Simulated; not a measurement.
**CoSi (quartet): B3LYP, wB97M-V, B2PLYP over vertical spin and charge gaps, def2-QZVPP**

How well do these functionals follow the top wave-function level for CoSi (quartet) over vertical spin and charge gaps?

Computed with an electronic-structure code, Gaussian basis. Level: def2-QZVPP, all electrons in the functionals, frozen cores in the correlation of double hybrids and RPA.

Plan: B3LYP, wB97M-V, B2PLYP, at charge 0, quartet; charge 0, doublet; charge 0, sextet; charge 1, triplet; charge 1, quintet.

## (1) The system

The geometry is a PBE0/def2-TZVP stationary point (not a proven minimum).

2 atoms, charge 0, spin multiplicity 4.

Atoms are counted from 1 here; the program's logs count them from 0.

Bond lengths: Co1–Si2 2.231 Å.

No dispersion term is added; wB97M-V holds VV10 nonlocal correlation. B3LYP takes the VWN-RPA correlation.

The geometry shown and the zero of energy belong to the point charge 0, quartet. The yardstick, UCCSD(T), and other wave-function levels (R restricted, U unrestricted, valence and pair active spaces) come from earlier runs.

## (2) B3LYP, charge 0, quartet

in.yaml

```yaml
crystal:
  periodic: [false, false, false]
  atoms:
    - {symbol: Co, position_ang: [0.000000, 0.000000, 0.000000]}
    - {symbol: Si, position_ang: [0.000000, 0.000000, 2.230600]}
basis:
  gaussian: {orbitals: "def2-QZVPP.json"}
magnetization: {spin_polarized: true, initial_magnetization: 3}
hamiltonian: {xc: {name: B3LYP}}
```

Launch:

```
$ dft run in.yaml --threads 2 --pin off --events-out ev --progress --plain --max-ram 24576MiB --backend cuda --devices 0, --max-vram 18GiB
```

Output:

```text
Functional definition: B3LYP
  name "B3LYP"
  cite "Stephens, Devlin, Chabalowski & Frisch, J. Phys. Chem. 98, 11623 (1994) doi:10.1021/j100096a001"
  cite "Becke, Phys. Rev. A 38, 3098 (1988) doi:10.1103/PhysRevA.38.3098"
  cite "Lee, Yang & Parr, Phys. Rev. B 37, 785 (1988) doi:10.1103/PhysRevB.37.785"
  cite "Vosko, Wilk & Nusair, Can. J. Phys. 58, 1200 (1980) doi:10.1139/p80-159"
  parameter a0 = 0.2
  parameter ax = 0.72
  parameter ac = 0.81
  exchange = (1 - a0 - ax)*slater_x + ax*b88_x + a0*exact_x
  correlation = (1 - ac)*vwn_rpa_c + ac*lyp_c
996 factors; their error is unknown
mean field evaluation 1: about -45485.1976 eV, gradient 8.9e1 eV
mean field evaluation 2: about -44855.5280 eV, gradient 2.9e2 eV
mean field evaluation 4: about -45498.4837 eV, gradient 4.5e1 eV
mean field evaluation 8: about -45504.2543 eV, gradient 1.4e1 eV
mean field evaluation 16: about -45505.0040 eV, gradient 1.0e-2 eV
mean field evaluation 32: about -45505.0040 eV, gradient 3.2e-5 eV
mean field evaluation 64: about -45504.8381 eV, gradient 5.6e0 eV
mean field -45505.00404322 eV, -1672.2780541889 hartree, gradient 8.2e-6 eV, S^2 3.846382; 4 other end points of the search recorded, 0 dependent functions left out
reference -45505.00422494 eV, -1672.2780608668 hartree; 22, 19 occupied and 148, 151 virtual orbitals, 996 factors
Total energy: -45505.00422494 eV, -1672.2780608668 hartree
```

Run time: 10 s. Hardware: 1 × H100 (card shared with other runs) with 2 threads of AMD EPYC 7R13, shared host; peak host memory 0.82 GiB.

From the report: ⟨S²⟩ of the determinant 3.846 (pure quartet: 3.75).

## (3) B3LYP, charge 0, doublet

in.yaml: that of step 2 with these lines changed.

```diff
@@ -7,3 +7,3 @@
   gaussian: {orbitals: "def2-QZVPP.json"}
-magnetization: {spin_polarized: true, initial_magnetization: 3}
+magnetization: {spin_polarized: true, initial_magnetization: 1}
 hamiltonian: {xc: {name: B3LYP}}
```

Launched as before.

Output (excerpt; [...] marks lines left out):

```text
Functional definition: B3LYP
  name "B3LYP"
  cite "Stephens, Devlin, Chabalowski & Frisch, J. Phys. Chem. 98, 11623 (1994) doi:10.1021/j100096a001"
  cite "Becke, Phys. Rev. A 38, 3098 (1988) doi:10.1103/PhysRevA.38.3098"
  cite "Lee, Yang & Parr, Phys. Rev. B 37, 785 (1988) doi:10.1103/PhysRevB.37.785"
  cite "Vosko, Wilk & Nusair, Can. J. Phys. 58, 1200 (1980) doi:10.1139/p80-159"
[...]
996 factors; their error is unknown
[...]
mean field -45505.28833464 eV, -1672.2885017057 hartree, gradient 1.7e-5 eV, S^2 1.730639; 16 other end points of the search recorded, 0 dependent functions left out
reference -45505.28851476 eV, -1672.2885083249 hartree; 21, 20 occupied and 149, 150 virtual orbitals, 996 factors
Total energy: -45505.28851476 eV, -1672.2885083249 hartree
```

It took 41 s on 1 × H100 (card shared with other runs) with 2 threads of AMD EPYC 7R13, shared host; peak host memory 0.81 GiB.

From the report: ⟨S²⟩ of the determinant 1.731 (pure doublet: 0.75). The determinant of B3LYP (⟨S²⟩ 1.73) is far from a pure spin state, so its energy mixes those of several spin states; that is harmless only where they are near-degenerate.

From charge 0, quartet: -27.4 kJ/mol.

## (4) B3LYP, charge 0, sextet

in.yaml: that of step 3 with these lines changed.

```diff
@@ -7,3 +7,3 @@
   gaussian: {orbitals: "def2-QZVPP.json"}
-magnetization: {spin_polarized: true, initial_magnetization: 1}
+magnetization: {spin_polarized: true, initial_magnetization: 5}
 hamiltonian: {xc: {name: B3LYP}}
```

The command is unchanged.

Output (excerpt; [...] marks lines left out):

```text
Functional definition: B3LYP
  name "B3LYP"
  cite "Stephens, Devlin, Chabalowski & Frisch, J. Phys. Chem. 98, 11623 (1994) doi:10.1021/j100096a001"
  cite "Becke, Phys. Rev. A 38, 3098 (1988) doi:10.1103/PhysRevA.38.3098"
  cite "Lee, Yang & Parr, Phys. Rev. B 37, 785 (1988) doi:10.1103/PhysRevB.37.785"
  cite "Vosko, Wilk & Nusair, Can. J. Phys. 58, 1200 (1980) doi:10.1139/p80-159"
[...]
996 factors; their error is unknown
[...]
mean field -45504.25129396 eV, -1672.2503911636 hartree, gradient 2.4e-6 eV, S^2 8.755350; 6 other end points of the search recorded, 0 dependent functions left out
reference -45504.25147823 eV, -1672.2503979357 hartree; 23, 18 occupied and 147, 152 virtual orbitals, 996 factors
Total energy: -45504.25147823 eV, -1672.2503979357 hartree
```

It took 13 s on 1 × H100 (card shared with other runs) with 2 threads of AMD EPYC 7R13, shared host; peak host memory 0.81 GiB.

From the report: ⟨S²⟩ of the determinant 8.755 (pure sextet: 8.75).

From charge 0, quartet: +72.6 kJ/mol.

## (5) B3LYP, charge 1, triplet

in.yaml: that of step 4 with these lines changed.

```diff
@@ -7,3 +7,4 @@
   gaussian: {orbitals: "def2-QZVPP.json"}
-magnetization: {spin_polarized: true, initial_magnetization: 5}
+total_charge: 1
+magnetization: {spin_polarized: true, initial_magnetization: 2}
 hamiltonian: {xc: {name: B3LYP}}
```

Same command.

Output (excerpt; [...] marks lines left out):

```text
Functional definition: B3LYP
  name "B3LYP"
  cite "Stephens, Devlin, Chabalowski & Frisch, J. Phys. Chem. 98, 11623 (1994) doi:10.1021/j100096a001"
  cite "Becke, Phys. Rev. A 38, 3098 (1988) doi:10.1103/PhysRevA.38.3098"
  cite "Lee, Yang & Parr, Phys. Rev. B 37, 785 (1988) doi:10.1103/PhysRevB.37.785"
  cite "Vosko, Wilk & Nusair, Can. J. Phys. 58, 1200 (1980) doi:10.1139/p80-159"
[...]
996 factors; their error is unknown
[...]
mean field -45498.15552644 eV, -1672.0263758391 hartree, gradient 6.8e-6 eV, S^2 2.111686; 3 other end points of the search recorded, 0 dependent functions left out
reference -45498.15572616 eV, -1672.0263831787 hartree; 21, 19 occupied and 149, 151 virtual orbitals, 996 factors
Total energy: -45498.15572616 eV, -1672.0263831787 hartree
```

Wall time 3.1 s (1 × H100 (card shared with other runs) with 2 threads of AMD EPYC 7R13, shared host); peak host memory 0.82 GiB.

From the report: ⟨S²⟩ of the determinant 2.112 (pure triplet: 2.00).

From charge 0, quartet: +660.8 kJ/mol.

## (6) B3LYP, charge 1, quintet

in.yaml: that of step 5 with these lines changed.

```diff
@@ -8,3 +8,3 @@
 total_charge: 1
-magnetization: {spin_polarized: true, initial_magnetization: 2}
+magnetization: {spin_polarized: true, initial_magnetization: 4}
 hamiltonian: {xc: {name: B3LYP}}
```

Launched as before.

Output (excerpt; [...] marks lines left out):

```text
Functional definition: B3LYP
  name "B3LYP"
  cite "Stephens, Devlin, Chabalowski & Frisch, J. Phys. Chem. 98, 11623 (1994) doi:10.1021/j100096a001"
  cite "Becke, Phys. Rev. A 38, 3098 (1988) doi:10.1103/PhysRevA.38.3098"
  cite "Lee, Yang & Parr, Phys. Rev. B 37, 785 (1988) doi:10.1103/PhysRevB.37.785"
  cite "Vosko, Wilk & Nusair, Can. J. Phys. 58, 1200 (1980) doi:10.1139/p80-159"
[...]
996 factors; their error is unknown
[...]
mean field -45497.25127460 eV, -1671.9931451970 hartree, gradient 9.4e-6 eV, S^2 6.015184; 6 other end points of the search recorded, 0 dependent functions left out
reference -45497.25147335 eV, -1671.9931525008 hartree; 22, 18 occupied and 148, 152 virtual orbitals, 996 factors
Total energy: -45497.25147335 eV, -1671.9931525008 hartree
```

Run time: 11 s. Hardware: 1 × H100 (card shared with other runs) with 2 threads of AMD EPYC 7R13, shared host; peak host memory 0.82 GiB.

From the report: ⟨S²⟩ of the determinant 6.015 (pure quintet: 6.00).

From charge 0, quartet: +748.0 kJ/mol.

## (7) wB97M-V, charge 0, quartet

in.yaml

```yaml
crystal:
  periodic: [false, false, false]
  atoms:
    - {symbol: Co, position_ang: [0.000000, 0.000000, 0.000000]}
    - {symbol: Si, position_ang: [0.000000, 0.000000, 2.230600]}
basis:
  gaussian: {orbitals: "def2-QZVPP.json"}
magnetization: {spin_polarized: true, initial_magnetization: 3}
hamiltonian: {xc: {name: wB97M-V}}
output: {orbitals: {seedname: orbitals}}
```

The command is unchanged.

Output (excerpt; [...] marks lines left out):

```text
Functional definition: wB97M-V
  name "wB97M-V"
  cite "Mardirossian & Head-Gordon, J. Chem. Phys. 144, 214110 (2016) doi:10.1063/1.4952647"
  cite "Becke, J. Chem. Phys. 107, 8554 (1997) doi:10.1063/1.475007"
  cite "Vydrov & Van Voorhis, J. Chem. Phys. 133, 244103 (2010) doi:10.1063/1.3521275"
  # Of w^i u^j: cxij and so on, Table III.
[...]
  gx(w, u) = 1 - cx + cx01*u + cx10*w
  gss(w, u) = css00 + css04*u^4 + css10*w + css20*w^2 + css43*w^4*u^3
  gos(w, u) = cos00 + cos10*w + (cos20 + cos21*u)*w^2 + (cos60 + cos61*u)*w^6
[...]
      + integral(e_c_pw_mod_opposite_spin*gos(b97_w_opposite, b97_u_opposite)) + vv10(b, c)
950 factors; their error is unknown
153 factors; integrals over basis functions are off by at most 1.1e-4 eV
[...]
mean field -45500.32638121 eV, -1672.1061532804 hartree, gradient 4.1e-6 eV, S^2 3.776630; 3 other end points of the search recorded, 0 dependent functions left out
reference -45500.32642089 eV, -1672.1061547386 hartree; 22, 19 occupied and 148, 151 virtual orbitals, 950 factors
Total energy: -45500.32642089 eV, -1672.1061547386 hartree
```

Wall time 6.5 s (1 × H100 (card shared with other runs) with 2 threads of AMD EPYC 7R13, shared host); peak host memory 0.92 GiB.

From the report: ⟨S²⟩ of the determinant 3.777 (pure quartet: 3.75).

## (8) wB97M-V, charge 0, doublet

in.yaml: that of step 7 with these lines changed.

```diff
@@ -7,3 +7,3 @@
   gaussian: {orbitals: "def2-QZVPP.json"}
-magnetization: {spin_polarized: true, initial_magnetization: 3}
+magnetization: {spin_polarized: true, initial_magnetization: 1}
 hamiltonian: {xc: {name: wB97M-V}}
```

Same command.

Output (excerpt; [...] marks lines left out):

```text
Functional definition: wB97M-V
  name "wB97M-V"
  cite "Mardirossian & Head-Gordon, J. Chem. Phys. 144, 214110 (2016) doi:10.1063/1.4952647"
  cite "Becke, J. Chem. Phys. 107, 8554 (1997) doi:10.1063/1.475007"
  cite "Vydrov & Van Voorhis, J. Chem. Phys. 133, 244103 (2010) doi:10.1063/1.3521275"
  # Of w^i u^j: cxij and so on, Table III.
[...]
  gx(w, u) = 1 - cx + cx01*u + cx10*w
  gss(w, u) = css00 + css04*u^4 + css10*w + css20*w^2 + css43*w^4*u^3
  gos(w, u) = cos00 + cos10*w + (cos20 + cos21*u)*w^2 + (cos60 + cos61*u)*w^6
[...]
      + integral(e_c_pw_mod_opposite_spin*gos(b97_w_opposite, b97_u_opposite)) + vv10(b, c)
950 factors; their error is unknown
153 factors; integrals over basis functions are off by at most 1.1e-4 eV
[...]
mean field -45500.60132523 eV, -1672.1162572871 hartree, gradient 7.3e-6 eV, S^2 1.687930; 10 other end points of the search recorded, 0 dependent functions left out
reference -45500.60136461 eV, -1672.1162587342 hartree; 21, 20 occupied and 149, 150 virtual orbitals, 950 factors
Total energy: -45500.60136461 eV, -1672.1162587342 hartree
```

It took 41 s on 1 × H100 (card shared with other runs) with 2 threads of AMD EPYC 7R13, shared host; peak host memory 0.92 GiB.

From the report: ⟨S²⟩ of the determinant 1.688 (pure doublet: 0.75). The determinant of wB97M-V (⟨S²⟩ 1.69) is far from a pure spin state, so its energy mixes those of several spin states; that is harmless only where they are near-degenerate.

From charge 0, quartet: -26.5 kJ/mol.

## (9) wB97M-V, charge 0, sextet

in.yaml: that of step 8 with these lines changed.

```diff
@@ -7,3 +7,3 @@
   gaussian: {orbitals: "def2-QZVPP.json"}
-magnetization: {spin_polarized: true, initial_magnetization: 1}
+magnetization: {spin_polarized: true, initial_magnetization: 5}
 hamiltonian: {xc: {name: wB97M-V}}
```

The command is unchanged.

Output (excerpt; [...] marks lines left out):

```text
Functional definition: wB97M-V
  name "wB97M-V"
  cite "Mardirossian & Head-Gordon, J. Chem. Phys. 144, 214110 (2016) doi:10.1063/1.4952647"
  cite "Becke, J. Chem. Phys. 107, 8554 (1997) doi:10.1063/1.475007"
  cite "Vydrov & Van Voorhis, J. Chem. Phys. 133, 244103 (2010) doi:10.1063/1.3521275"
  # Of w^i u^j: cxij and so on, Table III.
[...]
  gx(w, u) = 1 - cx + cx01*u + cx10*w
  gss(w, u) = css00 + css04*u^4 + css10*w + css20*w^2 + css43*w^4*u^3
  gos(w, u) = cos00 + cos10*w + (cos20 + cos21*u)*w^2 + (cos60 + cos61*u)*w^6
[...]
      + integral(e_c_pw_mod_opposite_spin*gos(b97_w_opposite, b97_u_opposite)) + vv10(b, c)
950 factors; their error is unknown
153 factors; integrals over basis functions are off by at most 1.1e-4 eV
[...]
mean field -45499.67663664 eV, -1672.0822756078 hartree, gradient 3.7e-6 eV, S^2 8.762914; 6 other end points of the search recorded, 0 dependent functions left out
reference -45499.67667600 eV, -1672.0822770544 hartree; 23, 18 occupied and 147, 152 virtual orbitals, 950 factors
Total energy: -45499.67667600 eV, -1672.0822770544 hartree
```

It took 13 s on 1 × H100 (card shared with other runs) with 2 threads of AMD EPYC 7R13, shared host; peak host memory 0.92 GiB.

From the report: ⟨S²⟩ of the determinant 8.763 (pure sextet: 8.75).

From charge 0, quartet: +62.7 kJ/mol.

(Continued in part 2 of 2.)
